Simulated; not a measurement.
# CuSn: moving one atom along a line

Aim: for CuSn, map the energy as atom 1 (Cu) is pushed off its site.

Computed with an electronic-structure code (DFT r2SCAN, scalar-relativistic, plane waves, PAW, unless a step's input says otherwise).

1 further run of the same task is left out (set aside as unsound or not needed).

**1. The system as given**

Symmetry: P6_3/mmc, No. 194, hexagonal system. The conventional cell has a = 4.139 Å, b = 4.139 Å, c = 5.012 Å, α = 90.00°, β = 90.00°, γ = 120.00°. Cu (site symmetry -3m) is surrounded by 2 Cu at 2.51 Å and 6 Sn at 2.70 Å. Around Sn (site symmetry -6m2) lie 6 Cu at 2.70 Å.

Structure file:

```cif
data_structure
_symmetry_space_group_name_H-M 'P 1'
_symmetry_Int_Tables_number 1
_cell_length_a 4.1387
_cell_length_b 4.1387
_cell_length_c 5.0123
_cell_angle_alpha 90.000
_cell_angle_beta 90.000
_cell_angle_gamma 120.000
_cell_volume 74.35
loop_
_atom_site_label
_atom_site_type_symbol
_atom_site_fract_x
_atom_site_fract_y
_atom_site_fract_z
_atom_site_occupancy
Cu1 Cu 0.00000 0.00000 0.00000 1
Cu2 Cu 0.00000 0.00000 0.50000 1
Sn1 Sn 0.33333 0.66667 0.25000 1
Sn2 Sn 0.66667 0.33333 0.75000 1
```

It is the result of an earlier relaxation at this level (volume 18.59 Å³/atom; gap on the mesh: none (metal)).

**2. The undisturbed cell**

File input.yaml:

```yaml
crystal:
  lattice:
    - [4.1386547883, 0.0, 0.0]
    - [-2.0693273942, 3.5841801841, 0.0]
    - [0.0, 0.0, 5.0123261042]
  atoms:
    - { symbol: Cu, position: [0.0, 0.0, 0.0] }
    - { symbol: Cu, position: [0.0, 0.0, 0.5] }
    - { symbol: Sn, position: [0.3333333333, 0.6666666667, 0.25] }
    - { symbol: Sn, position: [0.6666666667, 0.3333333333, 0.75] }
basis:
  ecutwfc: 500
kpoints:
  mp_grid: { grid: [12, 12, 10] }
hamiltonian:
  xc: r2scan
scf:
  occupations: { method: gaussian, width: 0.15 }
output:
  forces: true
  stress: true
  eigenvalues: true
```

Command:

```
$ dft run input.yaml --threads 1 --pin off --max-ram 2560MiB --backend cpu --events-out ev --progress --plain --runs-dir out
```

What it wrote, cut to the lines that bear on the results:

```text
Warning: RAYON_NUM_THREADS=1 ignored (pool sized by the plan → 1); use --threads N
[...]
Pseudopotentials: kind: paw
Pseudopotential: Cu, paw, valence charge 19, recommended cutoff 500 eV (meta_gga), Cu.paw
Pseudopotential: Sn, paw, valence charge 14, recommended cutoff 500 eV (meta_gga), Sn.paw
Functional definition: r2SCAN
[...]
Crystal: 4 atoms, lattice volume = 74.351 Å³
Basis set: ecut = 500 eV, 1873 PW (Γ), exchange–correlation on 128×128×160 points (64 copies of the dense FFT grid, shifted against one another)
Bands: 40, of which v1, the nominal top of the filled ones, is band 33 counted from 1 (32 counted from 0)
Symmetry: 24 space group operations
Space group: P63/mmc (ITA 194), of the structure as read, at distance tolerance 4.2e-5 Å
k-points: 114 of 1440
[...]
SCF iter   1: F=—  HF=-25339.750227 eV  |F-HF|=—  |Δ(HF+E_count)|=         —  Δρ=2.68e-2  dr2=3.38e-1  dr2_τ=4.32e-3  ethr=1.77e-3  ⟨swp⟩=6.6  Hψ=17957  notcnv=0  defer=13
[...]
SCF iter   7: F=-25339.722127 eV  HF=-25339.722127 eV  |F-HF|=1.27e-9  |Δ(HF+E_count)|=   2.66e-7  Δρ=5.01e-6  dr2=1.28e-8  dr2_τ=4.08e-10  ethr=1.52e-10  ⟨swp⟩=9.8  Hψ=22244  notcnv=0
[...]
SCF converged after 7 iterations
Free energy (F): -25339.722127 eV
[...]
E sigma→0 (E₀):  -25339.715710 eV
Entropy (-TS):   -0.012833 eV (-3.208 meV/atom)
Fermi energy:    13.308245 eV
[...]
--- Forces (eV/Å), atoms counted from 1 ---
  atom   1  Cu     0.00000000    -0.00000000     0.00000000
  atom   2  Cu     0.00000000     0.00000000     0.00000000
  atom   3  Sn    -0.00000000     0.00000000     0.00000000
  atom   4  Sn     0.00000000    -0.00000000    -0.00000000
[...]
--- Stress (GPa, compression-positive) ---
       -0.159904      -0.000000       0.000000
       -0.000000      -0.159904      -0.000000
        0.000000      -0.000000       0.231986
  P = ⅓ Tr σ = -0.0293 GPa (-0.293 kbar)
--- Band table (eV; the first three rows and the last of 114) ---
[...]
```

Run time: 65 s. Hardware: 1 thread of Intel Xeon at 2.50GHz (Skylake/Cascade Lake), shared host; peak memory 0.77 GiB.

Reference values: F = -25339.7221 eV; pressure -0.03 GPa; largest force 0.000 eV/Å; gap on the mesh none (metal).

**3. Setting up moving one atom along a line**

Atom 1 (Cu) is moved by x along the Cartesian unit vector (0.000, 0.000, -1.000); the cell and all other atoms stay fixed. Forces below are components along that vector, summed over the moved atoms. In a periodic cell its images move with it.

**4. x = -0.450 Å**

input.yaml: that of step 2 with these lines changed.

```diff
@@ -6,3 +6,3 @@
   atoms:
-    - { symbol: Cu, position: [0.0, 0.0, 0.0] }
+    - { symbol: Cu, position: [0.0, 0.0, 0.0897786757] }
     - { symbol: Cu, position: [0.0, 0.0, 0.5] }
```

Command:

```
$ dft run input.yaml --threads 1 --pin off --max-ram 2560MiB --backend cpu --events-out ev --progress --plain --runs-dir out
```

What it wrote, cut to the lines that bear on the results:

```text
Warning: RAYON_NUM_THREADS=1 ignored (pool sized by the plan → 1); use --threads N
[...]
Pseudopotentials: kind: paw
Pseudopotential: Cu, paw, valence charge 19, recommended cutoff 500 eV (meta_gga), Cu.paw
Pseudopotential: Sn, paw, valence charge 14, recommended cutoff 500 eV (meta_gga), Sn.paw
Functional definition: r2SCAN
[...]
Crystal: 4 atoms, lattice volume = 74.351 Å³
Basis set: ecut = 500 eV, 1873 PW (Γ), exchange–correlation on 128×128×160 points (64 copies of the dense FFT grid, shifted against one another)
Bands: 40, of which v1, the nominal top of the filled ones, is band 33 counted from 1 (32 counted from 0)
Symmetry: 6 space group operations
Space group: P3m1 (ITA 156), of the structure as read, at distance tolerance 4.2e-5 Å
k-points: 162 of 1440 (time reversal used)
[...]
SCF iter   1: F=—  HF=-25338.825439 eV  |F-HF|=—  |Δ(HF+E_count)|=         —  Δρ=2.61e-2  dr2=3.28e-1  dr2_τ=7.17e-3  ethr=1.77e-3  ⟨swp⟩=6.8  Hψ=25998  notcnv=0  defer=13
[...]
SCF iter  10: F=-25338.799888 eV  HF=-25338.799888 eV  |F-HF|=2.47e-9  |Δ(HF+E_count)|=   4.67e-8  Δρ=4.30e-6  dr2=1.54e-8  dr2_τ=3.59e-10  ethr=1.52e-10  ⟨swp⟩=9.7  Hψ=27666  notcnv=0
[...]
SCF converged after 10 iterations
Free energy (F): -25338.799888 eV
[...]
E sigma→0 (E₀):  -25338.793191 eV
Entropy (-TS):   -0.013393 eV (-3.348 meV/atom)
Fermi energy:    13.328001 eV
[...]
--- Forces (eV/Å), atoms counted from 1 ---
  atom   1  Cu    -0.00000000     0.00000000    -4.90037441
  atom   2  Cu     0.00000000    -0.00000000     3.92464037
  atom   3  Sn     0.00000000     0.00000000     0.55012123
  atom   4  Sn     0.00000000    -0.00000000     0.42563340
[...]
--- Stress (GPa, compression-positive) ---
        3.522605      -0.000000      -0.000000
       -0.000000       3.522605      -0.000000
       -0.000000      -0.000000      13.839364
  P = ⅓ Tr σ = 6.9615 GPa (69.615 kbar)
--- Band table (eV; the first three rows and the last of 162) ---
[...]
```

Wall time 2.9 min (1 thread of Intel Xeon at 2.50GHz (Skylake/Cascade Lake), shared host); peak memory 0.8 GiB.

**5. x = 0.300 Å**

input.yaml: that of step 4 with these lines changed.

```diff
@@ -6,3 +6,3 @@
   atoms:
-    - { symbol: Cu, position: [0.0, 0.0, 0.0897786757] }
+    - { symbol: Cu, position: [0.0, 0.0, -0.0598524505] }
     - { symbol: Cu, position: [0.0, 0.0, 0.5] }
```

Command:

```
$ dft run input.yaml --threads 1 --pin off --max-ram 2560MiB --backend cpu --events-out ev --progress --plain --runs-dir out
```

What it wrote, cut to the lines that bear on the results:

```text
Warning: RAYON_NUM_THREADS=1 ignored (pool sized by the plan → 1); use --threads N
[...]
Pseudopotentials: kind: paw
Pseudopotential: Cu, paw, valence charge 19, recommended cutoff 500 eV (meta_gga), Cu.paw
Pseudopotential: Sn, paw, valence charge 14, recommended cutoff 500 eV (meta_gga), Sn.paw
Functional definition: r2SCAN
[...]
Crystal: 4 atoms, lattice volume = 74.351 Å³
Basis set: ecut = 500 eV, 1873 PW (Γ), exchange–correlation on 128×128×160 points (64 copies of the dense FFT grid, shifted against one another)
Bands: 40, of which v1, the nominal top of the filled ones, is band 33 counted from 1 (32 counted from 0)
Symmetry: 6 space group operations
Space group: P3m1 (ITA 156), of the structure as read, at distance tolerance 4.2e-5 Å
k-points: 162 of 1440 (time reversal used)
[...]
SCF iter   1: F=—  HF=-25339.381388 eV  |F-HF|=—  |Δ(HF+E_count)|=         —  Δρ=2.65e-2  dr2=3.34e-1  dr2_τ=5.30e-3  ethr=1.77e-3  ⟨swp⟩=6.7  Hψ=25832  notcnv=0  defer=19
[...]
SCF iter  11: F=-25339.354144 eV  HF=-25339.354144 eV  |F-HF|=2.88e-8  |Δ(HF+E_count)|=   8.78e-9  Δρ=5.83e-6  dr2=1.74e-8  dr2_τ=2.21e-10  ethr=1.52e-10  ⟨swp⟩=2.9  Hψ=20812  notcnv=0
[...]
SCF converged after 11 iterations
Free energy (F): -25339.354144 eV
[...]
E sigma→0 (E₀):  -25339.347724 eV
Entropy (-TS):   -0.012841 eV (-3.210 meV/atom)
Fermi energy:    13.315261 eV
[...]
--- Forces (eV/Å), atoms counted from 1 ---
  atom   1  Cu     0.00000000    -0.00000000     2.66311770
  atom   2  Cu     0.00000000     0.00000000    -1.93210891
  atom   3  Sn     0.00000000     0.00000000    -0.33055601
  atom   4  Sn     0.00000000     0.00000000    -0.40048091
[...]
--- Stress (GPa, compression-positive) ---
        1.527275       0.000000      -0.000000
       -0.000000       1.527275      -0.000000
       -0.000000      -0.000000       5.699300
  P = ⅓ Tr σ = 2.9180 GPa (29.180 kbar)
--- Band table (eV; the first three rows and the last of 162) ---
[...]
```

It took 3.2 min on 1 thread of Intel Xeon at 2.50GHz (Skylake/Cascade Lake), shared host; peak memory 0.8 GiB.

**6. Point x = -0.150 Å**

input.yaml: that of step 5 with these lines changed.

```diff
@@ -6,3 +6,3 @@
   atoms:
-    - { symbol: Cu, position: [0.0, 0.0, -0.0598524505] }
+    - { symbol: Cu, position: [0.0, 0.0, 0.0299262252] }
     - { symbol: Cu, position: [0.0, 0.0, 0.5] }
```

Command:

```
$ dft run input.yaml --threads 1 --pin off --max-ram 2560MiB --backend cpu --events-out ev --progress --plain --runs-dir out
```

What it wrote, cut to the lines that bear on the results:

```text
Warning: RAYON_NUM_THREADS=1 ignored (pool sized by the plan → 1); use --threads N
[...]
Pseudopotentials: kind: paw
Pseudopotential: Cu, paw, valence charge 19, recommended cutoff 500 eV (meta_gga), Cu.paw
Pseudopotential: Sn, paw, valence charge 14, recommended cutoff 500 eV (meta_gga), Sn.paw
Functional definition: r2SCAN
[...]
Crystal: 4 atoms, lattice volume = 74.351 Å³
Basis set: ecut = 500 eV, 1873 PW (Γ), exchange–correlation on 128×128×160 points (64 copies of the dense FFT grid, shifted against one another)
Bands: 40, of which v1, the nominal top of the filled ones, is band 33 counted from 1 (32 counted from 0)
Symmetry: 6 space group operations
Space group: P3m1 (ITA 156), of the structure as read, at distance tolerance 4.2e-5 Å
k-points: 162 of 1440 (time reversal used)
[...]
SCF iter   1: F=—  HF=-25339.663922 eV  |F-HF|=—  |Δ(HF+E_count)|=         —  Δρ=2.67e-2  dr2=3.38e-1  dr2_τ=4.53e-3  ethr=1.77e-3  ⟨swp⟩=6.6  Hψ=25639  notcnv=0  defer=15
[...]
SCF iter   8: F=-25339.635828 eV  HF=-25339.635828 eV  |F-HF|=2.36e-8  |Δ(HF+E_count)|=   4.01e-7  Δρ=7.71e-6  dr2=3.42e-8  dr2_τ=1.03e-9  ethr=1.52e-10  ⟨swp⟩=9.8  Hψ=31565  notcnv=0
[...]
SCF converged after 8 iterations
Free energy (F): -25339.635828 eV
[...]
E sigma→0 (E₀):  -25339.629504 eV
Entropy (-TS):   -0.012648 eV (-3.162 meV/atom)
Fermi energy:    13.310181 eV
[...]
--- Forces (eV/Å), atoms counted from 1 ---
  atom   1  Cu     0.00000000     0.00000000    -1.17512138
  atom   2  Cu     0.00000000    -0.00000000     0.78557569
  atom   3  Sn     0.00000000    -0.00000000     0.20459024
  atom   4  Sn     0.00000000    -0.00000000     0.18493315
[...]
--- Stress (GPa, compression-positive) ---
        0.269635      -0.000000      -0.000000
       -0.000000       0.269635      -0.000000
       -0.000000      -0.000000       1.519872
  P = ⅓ Tr σ = 0.6864 GPa (6.864 kbar)
--- Band table (eV; the first three rows and the last of 162) ---
[...]
```

It took 2.6 min on 1 thread of Intel Xeon at 2.50GHz (Skylake/Cascade Lake), shared host; peak memory 0.8 GiB.

**7. The scan collected**

The scan, with free energies counted from the undisturbed cell:

| x (Å) | ΔE (meV/cell) | force on the moved atoms (eV/Å) | pressure (GPa) |
| --- | --- | --- | --- |
| -0.450 | 922.2 | 4.900 | 7.0 |
| -0.150 | 86.3 | 1.175 | 0.7 |
| 0.000 | 0.0 | 0.000 | 0.0 |
| 0.300 | 368.0 | -2.663 | 2.9 |

**8. Summary of results**

```
                                                        quantity       value
force constant along x, from the points at -0.150, 0 and 0.300 Å  8.18 eV/Å²
```

The restoring force grows by 8.18 eV/Å per Å near the site; for the mass of Cu against a rigid frame that is a vibration of about 187 cm⁻¹. The step of 0.30 Å is wide, so anharmonic terms mix in. The undisturbed cell stays the lowest of the sampled points.
